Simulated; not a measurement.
**GaN (Fm-3m): zero-pressure volume and bulk modulus with PBE + D4**

Aim: take the cell of GaN (Fm-3m) to zero pressure with PBE + D4, then fit an equation of state.

Computed with an electronic-structure code (DFT PBE + D4, scalar-relativistic, plane waves, PAW, unless a step's input says otherwise).

2 further runs of the same task are left out: 1 that didn't finish, 1 set aside as unsound or not needed. Runs told in other sessions of the task aren't counted.

## (1) The structure to begin with

It takes space group Fm-3m (No. 225, cubic). The conventional cell has a = 3.985 Å, b = 3.985 Å, c = 3.985 Å, α = 90.00°, β = 90.00°, γ = 90.00°. Ga (site symmetry m-3m) is surrounded by 6 N at 1.99 Å. N (site symmetry m-3m) has 6 Ga at 1.99 Å in its first shell of neighbours.

As a file:

```cif
data_structure
_symmetry_space_group_name_H-M 'P 1'
_symmetry_Int_Tables_number 1
_cell_length_a 2.8178
_cell_length_b 2.8178
_cell_length_c 2.8178
_cell_angle_alpha 60.000
_cell_angle_beta 60.000
_cell_angle_gamma 60.000
_cell_volume 15.82
loop_
_atom_site_label
_atom_site_type_symbol
_atom_site_fract_x
_atom_site_fract_y
_atom_site_fract_z
_atom_site_occupancy
Ga1 Ga 0.50000 0.50000 0.50000 1
N1 N 0.00000 0.00000 0.00000 1
```

An earlier run on this cell at PBE gave 69.11 GPa at 7.910 Å³/atom (10×10×10 mesh), mesh gap 1.83 eV. The cell is compressed at this level.

## (2) At the given cell

Contents of input.yaml:

```yaml
crystal:
  lattice:
    - [0.0, 1.9925010849, 1.9925010849]
    - [1.9925010849, 0.0, 1.9925010849]
    - [1.9925010849, 1.9925010849, 0.0]
  atoms:
    - { symbol: Ga, position: [0.5, 0.5, 0.5] }
    - { symbol: "N", position: [0.0, 0.0, 0.0] }
basis:
  ecutwfc: 420
  ecutrho_ratio: 4
kpoints:
  mp_grid: { grid: [10, 10, 10] }
hamiltonian:
  xc: pbe
  dispersion: d4
scf:
  occupations: { method: gaussian, width: 0.05 }
output:
  forces: true
  stress: true
  eigenvalues: true
```

Launch:

```
> dft run input.yaml --threads 4 --pin off --max-ram 8192MiB --backend cpu --events-out ev --progress --plain --runs-dir out
```

The program printed (excerpt; [...] marks lines left out):

```text
Warning: RAYON_NUM_THREADS=4 ignored (pool sized by the plan → 4); use --threads N
[...]
Pseudopotentials: kind: paw
Pseudopotential: Ga, paw, valence charge 13, recommended cutoff 420 eV (normal), Ga.paw
Pseudopotential: N, paw, valence charge 5, recommended cutoff 420 eV (normal), N.paw
Functional definition: PBE
[...]
Crystal: 2 atoms, lattice volume = 15.821 Å³
Basis set: ecut = 420 eV, 331 PW (Γ), exchange–correlation on 40×40×40 points (8 copies of the dense FFT grid, shifted against one another)
Bands: 13, of which v1, the nominal top of the filled ones, is band 9 counted from 1 (8 counted from 0)
Symmetry: 48 space group operations
Space group: Fm-3m (ITA 225), of the structure as read, at distance tolerance 2.5e-5 Å
k-points: 47 of 1000
[...]
SCF iter   1: F=—  HF=-4167.415554 eV  |F-HF|=—  |Δ(HF+E_count)|=         —  Δρ=3.34e-3  dr2=1.27e-3  ethr=1.77e-3  ⟨swp⟩=4.3  Hψ=3056  notcnv=0
[...]
SCF iter   6: F=-4167.415240 eV  HF=-4167.415240 eV  |F-HF|=1.58e-10  |Δ(HF+E_count)|=   2.22e-8  Δρ=3.06e-6  dr2=9.83e-10  ethr=3.24e-10  ⟨swp⟩=2.0  Hψ=2134  notcnv=0
[...]
SCF converged after 6 iterations
Free energy (F): -4167.415240 eV
[...]
E sigma→0 (E₀):  -4167.415240 eV
Fermi energy:    17.494866 eV
[...]
--- Forces (eV/Å), atoms counted from 1 ---
  atom   1  Ga     0.00000000    -0.00000000    -0.00000000
  atom   2  N     -0.00000000     0.00000000     0.00000000
[...]
--- Stress (GPa, compression-positive) ---
       58.283602       0.000000       0.000000
        0.000000      58.283602      -0.000000
        0.000000       0.000000      58.283602
  P = ⅓ Tr σ = 58.2836 GPa (582.836 kbar)
--- Band table (eV; the first three rows and the last of 47) ---
  k-point 0: bands = ["-2.6374", "2.4921", "2.4921", "2.4921", "2.6411", "2.6411", "15.8420", "15.8420", "15.8420", "21.0306", "32.2450", "32.2450", "32.2450"]
[...]
```

Wall time 0.55 s (4 threads of Arm Neoverse V2, shared host); peak memory 0.25 GiB.

Read off: volume 7.910 Å³/atom, pressure 58.28 GPa, mesh gap 1.83 eV.

## (3) Stepping to 8.860 Å³/atom

input.yaml: that of step 2 with these lines changed.

```diff
@@ -2,5 +2,5 @@
   lattice:
-    - [0.0, 1.9925010849, 1.9925010849]
-    - [1.9925010849, 0.0, 1.9925010849]
-    - [1.9925010849, 1.9925010849, 0.0]
+    - [0.0, 2.0692100263, 2.0692100263]
+    - [2.0692100263, 0.0, 2.0692100263]
+    - [2.0692100263, 2.0692100263, 0.0]
   atoms:
```

Launch:

```
> dft run input.yaml --threads 4 --pin off --max-ram 8192MiB --backend cpu --events-out ev --progress --plain --runs-dir out
```

The program printed (excerpt; [...] marks lines left out):

```text
Warning: RAYON_NUM_THREADS=4 ignored (pool sized by the plan → 4); use --threads N
[...]
[... 4 set-up lines as earlier in the session ...]
[...]
Crystal: 2 atoms, lattice volume = 17.719 Å³
Basis set: ecut = 420 eV, 331 PW (Γ), exchange–correlation on 40×40×40 points (8 copies of the dense FFT grid, shifted against one another)
Bands: 13, of which v1, the nominal top of the filled ones, is band 9 counted from 1 (8 counted from 0)
[... 1 set-up line as earlier in the session ...]
Space group: Fm-3m (ITA 225), of the structure as read, at distance tolerance 2.6e-5 Å
k-points: 47 of 1000
[...]
SCF iter   1: F=—  HF=-4167.828170 eV  |F-HF|=—  |Δ(HF+E_count)|=         —  Δρ=2.41e-3  dr2=5.87e-4  ethr=1.77e-3  ⟨swp⟩=4.5  Hψ=3105  notcnv=0
[...]
SCF iter   6: F=-4167.828172 eV  HF=-4167.828172 eV  |F-HF|=1.84e-10  |Δ(HF+E_count)|=   6.13e-9  Δρ=1.86e-6  dr2=2.21e-10  ethr=5.42e-11  ⟨swp⟩=1.8  Hψ=2015  notcnv=0
[...]
SCF converged after 6 iterations
Free energy (F): -4167.828172 eV
[...]
E sigma→0 (E₀):  -4167.828172 eV
Fermi energy:    14.831673 eV
[...]
--- Forces (eV/Å), atoms counted from 1 ---
  atom   1  Ga     0.00000000    -0.00000000    -0.00000000
  atom   2  N     -0.00000000     0.00000000     0.00000000
[...]
--- Stress (GPa, compression-positive) ---
       15.441010       0.000000       0.000000
       -0.000000      15.441010       0.000000
        0.000000       0.000000      15.441010
  P = ⅓ Tr σ = 15.4410 GPa (154.410 kbar)
--- Band table (eV; the first three rows and the last of 47) ---
  k-point 0: bands = ["-3.6126", "0.2866", "0.2866", "0.2866", "0.3980", "0.3980", "13.7484", "13.7484", "13.7484", "17.3145", "29.3156", "29.3156", "29.3156"]
[...]
```

Run time: 0.53 s. Hardware: 4 threads of Arm Neoverse V2, shared host; peak memory 0.25 GiB.

In short: volume 8.860 Å³/atom, pressure 15.44 GPa, mesh gap 1.04 eV.

## (4) Stepping to 9.416 Å³/atom

input.yaml: that of step 3 with these lines changed.

```diff
@@ -2,5 +2,5 @@
   lattice:
-    - [0.0, 2.0692100263, 2.0692100263]
-    - [2.0692100263, 0.0, 2.0692100263]
-    - [2.0692100263, 2.0692100263, 0.0]
+    - [0.0, 2.111656758, 2.111656758]
+    - [2.111656758, 0.0, 2.111656758]
+    - [2.111656758, 2.111656758, 0.0]
   atoms:
```

Launch:

```
> dft run input.yaml --threads 4 --pin off --max-ram 8192MiB --backend cpu --events-out ev --progress --plain --runs-dir out
```

The program printed (excerpt; [...] marks lines left out):

```text
Warning: RAYON_NUM_THREADS=4 ignored (pool sized by the plan → 4); use --threads N
[...]
[... 4 set-up lines as earlier in the session ...]
[...]
Crystal: 2 atoms, lattice volume = 18.832 Å³
Basis set: ecut = 420 eV, 339 PW (Γ), exchange–correlation on 40×40×40 points (8 copies of the dense FFT grid, shifted against one another)
Bands: 13, of which v1, the nominal top of the filled ones, is band 9 counted from 1 (8 counted from 0)
[... 1 set-up line as earlier in the session ...]
Space group: Fm-3m (ITA 225), of the structure as read, at distance tolerance 2.7e-5 Å
k-points: 47 of 1000
[...]
SCF iter   1: F=—  HF=-4167.877232 eV  |F-HF|=—  |Δ(HF+E_count)|=         —  Δρ=2.35e-3  dr2=3.81e-4  ethr=1.77e-3  ⟨swp⟩=4.4  Hψ=3168  notcnv=0
[...]
SCF iter   6: F=-4167.877276 eV  HF=-4167.877276 eV  |F-HF|=1.86e-10  |Δ(HF+E_count)|=   3.99e-9  Δρ=1.60e-6  dr2=1.80e-10  ethr=7.26e-11  ⟨swp⟩=1.8  Hψ=1861  notcnv=0
[...]
SCF converged after 6 iterations
Free energy (F): -4167.877276 eV
[...]
E sigma→0 (E₀):  -4167.877276 eV
Fermi energy:    13.517536 eV
[...]
--- Forces (eV/Å), atoms counted from 1 ---
  atom   1  Ga     0.00000000    -0.00000000    -0.00000000
  atom   2  N     -0.00000000    -0.00000000    -0.00000000
[...]
--- Stress (GPa, compression-positive) ---
       -0.437791      -0.000000      -0.000000
        0.000000      -0.437791       0.000000
        0.000000       0.000000      -0.437791
  P = ⅓ Tr σ = -0.4378 GPa (-4.378 kbar)
--- Band table (eV; the first three rows and the last of 47) ---
  k-point 0: bands = ["-4.0984", "-0.8319", "-0.8319", "-0.8319", "-0.7365", "-0.7365", "12.7054", "12.7054", "12.7054", "15.4790", "27.8526", "27.8526", "27.8526"]
[...]
```

It took 0.53 s on 4 threads of Arm Neoverse V2, shared host; peak memory 0.26 GiB.

This gives: volume 9.416 Å³/atom, pressure -0.44 GPa, mesh gap 0.64 eV.

## (5) Stepping to 9.398 Å³/atom

input.yaml: that of step 4 with these lines changed.

```diff
@@ -2,5 +2,5 @@
   lattice:
-    - [0.0, 2.111656758, 2.111656758]
-    - [2.111656758, 0.0, 2.111656758]
-    - [2.111656758, 2.111656758, 0.0]
+    - [0.0, 2.1103029411, 2.1103029411]
+    - [2.1103029411, 0.0, 2.1103029411]
+    - [2.1103029411, 2.1103029411, 0.0]
   atoms:
```

Launch:

```
> dft run input.yaml --threads 4 --pin off --max-ram 8192MiB --backend cpu --events-out ev --progress --plain --runs-dir out
```

The program printed (excerpt; [...] marks lines left out):

```text
Warning: RAYON_NUM_THREADS=4 ignored (pool sized by the plan → 4); use --threads N
[...]
[... 4 set-up lines as earlier in the session ...]
[...]
Crystal: 2 atoms, lattice volume = 18.796 Å³
Basis set: ecut = 420 eV, 339 PW (Γ), exchange–correlation on 40×40×40 points (8 copies of the dense FFT grid, shifted against one another)
Bands: 13, of which v1, the nominal top of the filled ones, is band 9 counted from 1 (8 counted from 0)
[... 2 set-up lines as earlier in the session ...]
k-points: 47 of 1000
[...]
SCF iter   1: F=—  HF=-4167.877215 eV  |F-HF|=—  |Δ(HF+E_count)|=         —  Δρ=2.35e-3  dr2=3.84e-4  ethr=1.77e-3  ⟨swp⟩=4.4  Hψ=3171  notcnv=0
[...]
SCF iter   6: F=-4167.877247 eV  HF=-4167.877247 eV  |F-HF|=1.88e-10  |Δ(HF+E_count)|=   3.88e-9  Δρ=1.66e-6  dr2=1.97e-10  ethr=7.48e-11  ⟨swp⟩=1.7  Hψ=1864  notcnv=0
[...]
SCF converged after 6 iterations
Free energy (F): -4167.877247 eV
[...]
E sigma→0 (E₀):  -4167.877247 eV
Fermi energy:    13.557829 eV
[...]
--- Forces (eV/Å), atoms counted from 1 ---
  atom   1  Ga     0.00000000    -0.00000000    -0.00000000
  atom   2  N     -0.00000000    -0.00000000    -0.00000000
[...]
--- Stress (GPa, compression-positive) ---
        0.001095      -0.000000      -0.000000
       -0.000000       0.001095       0.000000
       -0.000000      -0.000000       0.001095
  P = ⅓ Tr σ = 0.0011 GPa (0.011 kbar)
--- Band table (eV; the first three rows and the last of 47) ---
  k-point 0: bands = ["-4.0834", "-0.7973", "-0.7973", "-0.7973", "-0.7014", "-0.7014", "12.7374", "12.7374", "12.7374", "15.5353", "27.8976", "27.8976", "27.8976"]
[...]
```

Run time: 0.48 s. Hardware: 4 threads of Arm Neoverse V2, shared host; peak memory 0.26 GiB.

Read off: volume 9.398 Å³/atom, pressure 0.00 GPa, mesh gap 0.66 eV.

## (6) Volume × 0.98 of the new zero

input.yaml: that of step 5 with these lines changed.

```diff
@@ -2,5 +2,5 @@
   lattice:
-    - [0.0, 2.1103029411, 2.1103029411]
-    - [2.1103029411, 0.0, 2.1103029411]
-    - [2.1103029411, 2.1103029411, 0.0]
+    - [0.0, 2.0961394074, 2.0961394074]
+    - [2.0961394074, 0.0, 2.0961394074]
+    - [2.0961394074, 2.0961394074, 0.0]
   atoms:
```

Launch:

```
> dft run input.yaml --threads 4 --pin off --max-ram 8192MiB --backend cpu --events-out ev --progress --plain --runs-dir out
```

The program printed (excerpt; [...] marks lines left out):

```text
Warning: RAYON_NUM_THREADS=4 ignored (pool sized by the plan → 4); use --threads N
[...]
[... 4 set-up lines as earlier in the session ...]
[...]
Crystal: 2 atoms, lattice volume = 18.420 Å³
Basis set: ecut = 420 eV, 339 PW (Γ), exchange–correlation on 40×40×40 points (8 copies of the dense FFT grid, shifted against one another)
Bands: 13, of which v1, the nominal top of the filled ones, is band 9 counted from 1 (8 counted from 0)
[... 2 set-up lines as earlier in the session ...]
k-points: 47 of 1000
[...]
SCF iter   1: F=—  HF=-4167.871722 eV  |F-HF|=—  |Δ(HF+E_count)|=         —  Δρ=2.35e-3  dr2=4.34e-4  ethr=1.77e-3  ⟨swp⟩=4.3  Hψ=3151  notcnv=0
[...]
SCF iter   6: F=-4167.871738 eV  HF=-4167.871738 eV  |F-HF|=1.30e-10  |Δ(HF+E_count)|=   4.61e-9  Δρ=1.59e-6  dr2=1.66e-10  ethr=4.10e-11  ⟨swp⟩=2.1  Hψ=2097  notcnv=0
[...]
SCF converged after 6 iterations
Free energy (F): -4167.871738 eV
[...]
E sigma→0 (E₀):  -4167.871738 eV
Fermi energy:    13.985694 eV
[...]
--- Forces (eV/Å), atoms counted from 1 ---
  atom   1  Ga     0.00000000     0.00000000     0.00000000
  atom   2  N     -0.00000000     0.00000000    -0.00000000
[...]
--- Stress (GPa, compression-positive) ---
        4.837142      -0.000000      -0.000000
       -0.000000       4.837142      -0.000000
       -0.000000      -0.000000       4.837142
  P = ⅓ Tr σ = 4.8371 GPa (48.371 kbar)
--- Band table (eV; the first three rows and the last of 47) ---
  k-point 0: bands = ["-3.9248", "-0.4311", "-0.4311", "-0.4311", "-0.3301", "-0.3301", "13.0776", "13.0776", "13.0776", "16.1331", "28.3749", "28.3749", "28.3749"]
[...]
```

Run time: 0.49 s. Hardware: 4 threads of Arm Neoverse V2, shared host; peak memory 0.26 GiB.

Read off: volume 9.210 Å³/atom, pressure 4.84 GPa, gap on the mesh 0.79 eV.

## (7) Volume × 1.02 of the new zero

input.yaml: that of step 6 with these lines changed.

```diff
@@ -2,5 +2,5 @@
   lattice:
-    - [0.0, 2.0961394074, 2.0961394074]
-    - [2.0961394074, 0.0, 2.0961394074]
-    - [2.0961394074, 2.0961394074, 0.0]
+    - [0.0, 2.1242788646, 2.1242788646]
+    - [2.1242788646, 0.0, 2.1242788646]
+    - [2.1242788646, 2.1242788646, 0.0]
   atoms:
```

Launch:

```
> dft run input.yaml --threads 4 --pin off --max-ram 8192MiB --backend cpu --events-out ev --progress --plain --runs-dir out
```

The program printed (excerpt; [...] marks lines left out):

```text
Warning: RAYON_NUM_THREADS=4 ignored (pool sized by the plan → 4); use --threads N
[...]
[... 4 set-up lines as earlier in the session ...]
[...]
Crystal: 2 atoms, lattice volume = 19.172 Å³
Basis set: ecut = 420 eV, 339 PW (Γ), exchange–correlation on 48×48×48 points (8 copies of the dense FFT grid, shifted against one another)
Bands: 13, of which v1, the nominal top of the filled ones, is band 9 counted from 1 (8 counted from 0)
[... 2 set-up lines as earlier in the session ...]
k-points: 47 of 1000
[...]
SCF iter   1: F=—  HF=-4167.872008 eV  |F-HF|=—  |Δ(HF+E_count)|=         —  Δρ=2.36e-3  dr2=3.67e-4  ethr=1.77e-3  ⟨swp⟩=4.4  Hψ=3126  notcnv=0
[...]
SCF iter   6: F=-4167.872055 eV  HF=-4167.872055 eV  |F-HF|=1.70e-10  |Δ(HF+E_count)|=   3.82e-9  Δρ=1.38e-6  dr2=1.43e-10  ethr=5.52e-11  ⟨swp⟩=2.1  Hψ=1868  notcnv=0
[...]
SCF converged after 6 iterations
Free energy (F): -4167.872055 eV
[...]
E sigma→0 (E₀):  -4167.872055 eV
Fermi energy:    13.146651 eV
[...]
--- Forces (eV/Å), atoms counted from 1 ---
  atom   1  Ga     0.00000000     0.00000000    -0.00000000
  atom   2  N     -0.00000000    -0.00000000    -0.00000000
[...]
--- Stress (GPa, compression-positive) ---
       -4.320840      -0.000000       0.000000
       -0.000000      -4.320840       0.000000
       -0.000000       0.000000      -4.320840
  P = ⅓ Tr σ = -4.3208 GPa (-43.208 kbar)
--- Band table (eV; the first three rows and the last of 47) ---
  k-point 0: bands = ["-4.2364", "-1.1512", "-1.1512", "-1.1512", "-1.0600", "-1.0600", "12.4098", "12.4098", "12.4098", "14.9609", "27.4377", "27.4377", "27.4377"]
[...]
```

Run time: 1.1 s. Hardware: 4 threads of Arm Neoverse V2, shared host; peak memory 0.27 GiB.

This gives: volume 9.586 Å³/atom, pressure -4.32 GPa, gap on the mesh 0.53 eV.

## (8) Volume × 0.96 of the new zero

input.yaml: that of step 7 with these lines changed.

```diff
@@ -2,5 +2,5 @@
   lattice:
-    - [0.0, 2.1242788646, 2.1242788646]
-    - [2.1242788646, 0.0, 2.1242788646]
-    - [2.1242788646, 2.1242788646, 0.0]
+    - [0.0, 2.0817818375, 2.0817818375]
+    - [2.0817818375, 0.0, 2.0817818375]
+    - [2.0817818375, 2.0817818375, 0.0]
   atoms:
```

Launch:

```
> dft run input.yaml --threads 4 --pin off --max-ram 8192MiB --backend cpu --events-out ev --progress --plain --runs-dir out
```

The program printed (excerpt; [...] marks lines left out):

```text
Warning: RAYON_NUM_THREADS=4 ignored (pool sized by the plan → 4); use --threads N
[...]
[... 4 set-up lines as earlier in the session ...]
[...]
Crystal: 2 atoms, lattice volume = 18.044 Å³
Basis set: ecut = 420 eV, 339 PW (Γ), exchange–correlation on 40×40×40 points (8 copies of the dense FFT grid, shifted against one another)
Bands: 13, of which v1, the nominal top of the filled ones, is band 9 counted from 1 (8 counted from 0)
[... 2 set-up lines as earlier in the session ...]
k-points: 47 of 1000
[...]
SCF iter   1: F=—  HF=-4167.854115 eV  |F-HF|=—  |Δ(HF+E_count)|=         —  Δρ=2.37e-3  dr2=5.06e-4  ethr=1.77e-3  ⟨swp⟩=4.4  Hψ=3163  notcnv=0
[...]
SCF iter   6: F=-4167.854137 eV  HF=-4167.854137 eV  |F-HF|=1.95e-10  |Δ(HF+E_count)|=   4.87e-9  Δρ=2.51e-6  dr2=5.68e-10  ethr=5.95e-11  ⟨swp⟩=2.1  Hψ=1834  notcnv=0
[...]
SCF converged after 6 iterations
Free energy (F): -4167.854137 eV
[...]
E sigma→0 (E₀):  -4167.854137 eV
Fermi energy:    14.431229 eV
[...]
--- Forces (eV/Å), atoms counted from 1 ---
  atom   1  Ga     0.00000000    -0.00000000    -0.00000000
  atom   2  N     -0.00000000     0.00000000     0.00000000
[...]
--- Stress (GPa, compression-positive) ---
       10.248122      -0.000000       0.000000
       -0.000000      10.248122       0.000000
        0.000000       0.000000      10.248122
  P = ⅓ Tr σ = 10.2481 GPa (102.481 kbar)
--- Band table (eV; the first three rows and the last of 47) ---
  k-point 0: bands = ["-3.7602", "-0.0520", "-0.0520", "-0.0520", "0.0544", "0.0544", "13.4311", "13.4311", "13.4311", "16.7555", "28.8706", "28.8706", "28.8706"]
[...]
```

Wall time 0.54 s (4 threads of Arm Neoverse V2, shared host); peak memory 0.26 GiB.

This gives: volume 9.022 Å³/atom, pressure 10.25 GPa, gap on the mesh 0.92 eV.

## (9) Volume × 1.04 of the new zero

input.yaml: that of step 8 with these lines changed.

```diff
@@ -2,5 +2,5 @@
   lattice:
-    - [0.0, 2.0817818375, 2.0817818375]
-    - [2.0817818375, 0.0, 2.0817818375]
-    - [2.0817818375, 2.0817818375, 0.0]
+    - [0.0, 2.1380732697, 2.1380732697]
+    - [2.1380732697, 0.0, 2.1380732697]
+    - [2.1380732697, 2.1380732697, 0.0]
   atoms:
```

Launch:

```
> dft run input.yaml --threads 4 --pin off --max-ram 8192MiB --backend cpu --events-out ev --progress --plain --runs-dir out
```

The program printed (excerpt; [...] marks lines left out):

```text
Warning: RAYON_NUM_THREADS=4 ignored (pool sized by the plan → 4); use --threads N
[...]
[... 4 set-up lines as earlier in the session ...]
[...]
Crystal: 2 atoms, lattice volume = 19.548 Å³
Basis set: ecut = 420 eV, 387 PW (Γ), exchange–correlation on 48×48×48 points (8 copies of the dense FFT grid, shifted against one another)
Bands: 13, of which v1, the nominal top of the filled ones, is band 9 counted from 1 (8 counted from 0)
[... 2 set-up lines as earlier in the session ...]
k-points: 47 of 1000
[...]
SCF iter   1: F=—  HF=-4167.857311 eV  |F-HF|=—  |Δ(HF+E_count)|=         —  Δρ=2.43e-3  dr2=4.06e-4  ethr=1.77e-3  ⟨swp⟩=4.3  Hψ=3076  notcnv=0
[...]
SCF iter   6: F=-4167.857375 eV  HF=-4167.857375 eV  |F-HF|=8.46e-11  |Δ(HF+E_count)|=   3.76e-9  Δρ=1.02e-6  dr2=1.05e-10  ethr=3.76e-11  ⟨swp⟩=1.6  Hψ=1855  notcnv=0
[...]
SCF converged after 6 iterations
Free energy (F): -4167.857375 eV
[...]
E sigma→0 (E₀):  -4167.857375 eV
Fermi energy:    12.751291 eV
[...]
--- Forces (eV/Å), atoms counted from 1 ---
  atom   1  Ga     0.00000000    -0.00000000    -0.00000000
  atom   2  N     -0.00000000     0.00000000     0.00000000
[...]
--- Stress (GPa, compression-positive) ---
       -8.181654       0.000000       0.000000
       -0.000000      -8.181654      -0.000000
       -0.000000      -0.000000      -8.181654
  P = ⅓ Tr σ = -8.1817 GPa (-81.817 kbar)
--- Band table (eV; the first three rows and the last of 47) ---
  k-point 0: bands = ["-4.3841", "-1.4936", "-1.4936", "-1.4936", "-1.4069", "-1.4069", "12.0924", "12.0924", "12.0924", "14.4083", "26.9934", "26.9934", "26.9934"]
[...]
```

Wall time 0.52 s (4 threads of Arm Neoverse V2, shared host); peak memory 0.27 GiB.

Read off: volume 9.774 Å³/atom, pressure -8.18 GPa, mesh gap 0.41 eV.

## (10) Energy and pressure against volume

Energies have the smearing extrapolated to zero and count from the lowest point.

```csv
volume (Å³/atom),energy (meV/atom),pressure (GPa)
9.022,11.55,10.25
9.210,2.75,4.84
9.398,0.00,0.00
9.586,2.60,-4.32
9.774,9.94,-8.18
```

volume (Å³/atom), energy (meV/atom) and a bar:
```
     9.02       11.6 ##############################
     9.21        2.8 #######
     9.40        0.0 
     9.59        2.6 #######
     9.77        9.9 ##########################
```

## (11) Outcome

| quantity | value |
| --- | --- |
| V0 | 9.397 Å³/atom |
| B0 | 228 GPa |
| gap on the mesh | 0.66 eV |
| dispersion energy | -465 meV/atom |
| time in all | 4.7 s |

What this shows: PBE + D4 puts the minimum at 9.40 Å³/atom, +18.8 % from the cell given, which stood at 69.1 GPa under PBE, with a bulk modulus of 228 GPa.
